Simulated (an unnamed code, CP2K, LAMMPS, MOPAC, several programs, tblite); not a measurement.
Energy against volume for ZnSe (started from an entry of an open crystallographic database), at fixed shape and fractional coordinates, computed by several methods (PBE and r2SCAN, where shown, with plane waves in the unnamed code); the cell shown is that of r2SCAN. Space group F-43m (No. 216), cubic; conventional cell a = 5.665 Å, 22.72 Å³ an atom. Zn is surrounded by 4 Se at 2.45 Å; Se is surrounded by 4 Zn at 2.45 Å. The values are computed, spin-unpolarised, and not measurements. Energies count from each curve's lowest point; fits are third-order Birch-Murnaghan.

```xyz
2
Lattice="0.0000 2.8324 2.8324 2.8324 0.0000 2.8324 2.8324 2.8324 0.0000" Properties=species:S:1:pos:R:3 pbc="T T T"
Zn    0.0000    0.0000    0.0000
Se    1.4162    1.4162    1.4162
```

r2SCAN, on the shape of its own relaxed cell:
```csv
V (Å³/atom),E (meV/atom)
21.360,19.04
22.042,4.59
22.723,0.00
23.405,3.78
24.087,14.69
```
V₀ = 22.74 Å³ an atom and B₀ = 65 GPa.

GFN2-xTB (tblite), on the shape of the cell shown, as a cluster of 64 atoms at the zone centre:
```
V (Å³/atom)  E (meV/atom)
     19.997        186.09
     21.360         93.02
     22.723         36.96
     24.087          8.18
     25.450          0.00
```
V₀ = 25.43 Å³ an atom and B₀ = 34 GPa. The lowest point lies at an end of the range, so the fit is barely bracketed.

Problem. PBE/DZVP (CP2K), on the shape of the cell shown, gives
```
V (Å³/atom)  E (meV/atom)
     19.997        151.52
     21.360         55.60
     22.723          9.72
     24.087          0.00
     25.450         16.54
```
What equilibrium volume and bulk modulus follow?

Solution. V₀ = 23.84 Å³ an atom and B₀ = 57 GPa.

Problem. CdTeZnSeHgS0.sw (LAMMPS), on the shape of its own relaxed cell, gives
```
V (Å³/atom)  E (meV/atom)
     21.407         17.70
     22.090          4.13
     22.773          0.00
     23.457          3.93
     24.140         15.62
```
What equilibrium volume and bulk modulus follow?

Solution. V₀ = 22.77 Å³ an atom and B₀ = 65 GPa.

PM7 (MOPAC), on the shape of the cell shown, as a cluster of 64 atoms at the zone centre:
```
V (Å³/atom)  E (meV/atom)
     19.997         20.78
     21.360          0.00
     22.723         15.13
     24.087         62.56
     25.450        132.19
```
This method gives a far smaller gap than DFT in a full basis, or none.
The points scatter about the fit by more than 0.3 meV an atom, so no fit is quoted.

Spin-orbit coupling is left out.

Wall time of the runs: r2SCAN single point in the unnamed code (5 runs, 2 atoms), 2.4 to 3.1 s each on 2 threads. They ran on Arm Neoverse V1. Each time covers all that its run computed. The hosts were shared with other jobs. The unnamed code was a development build.
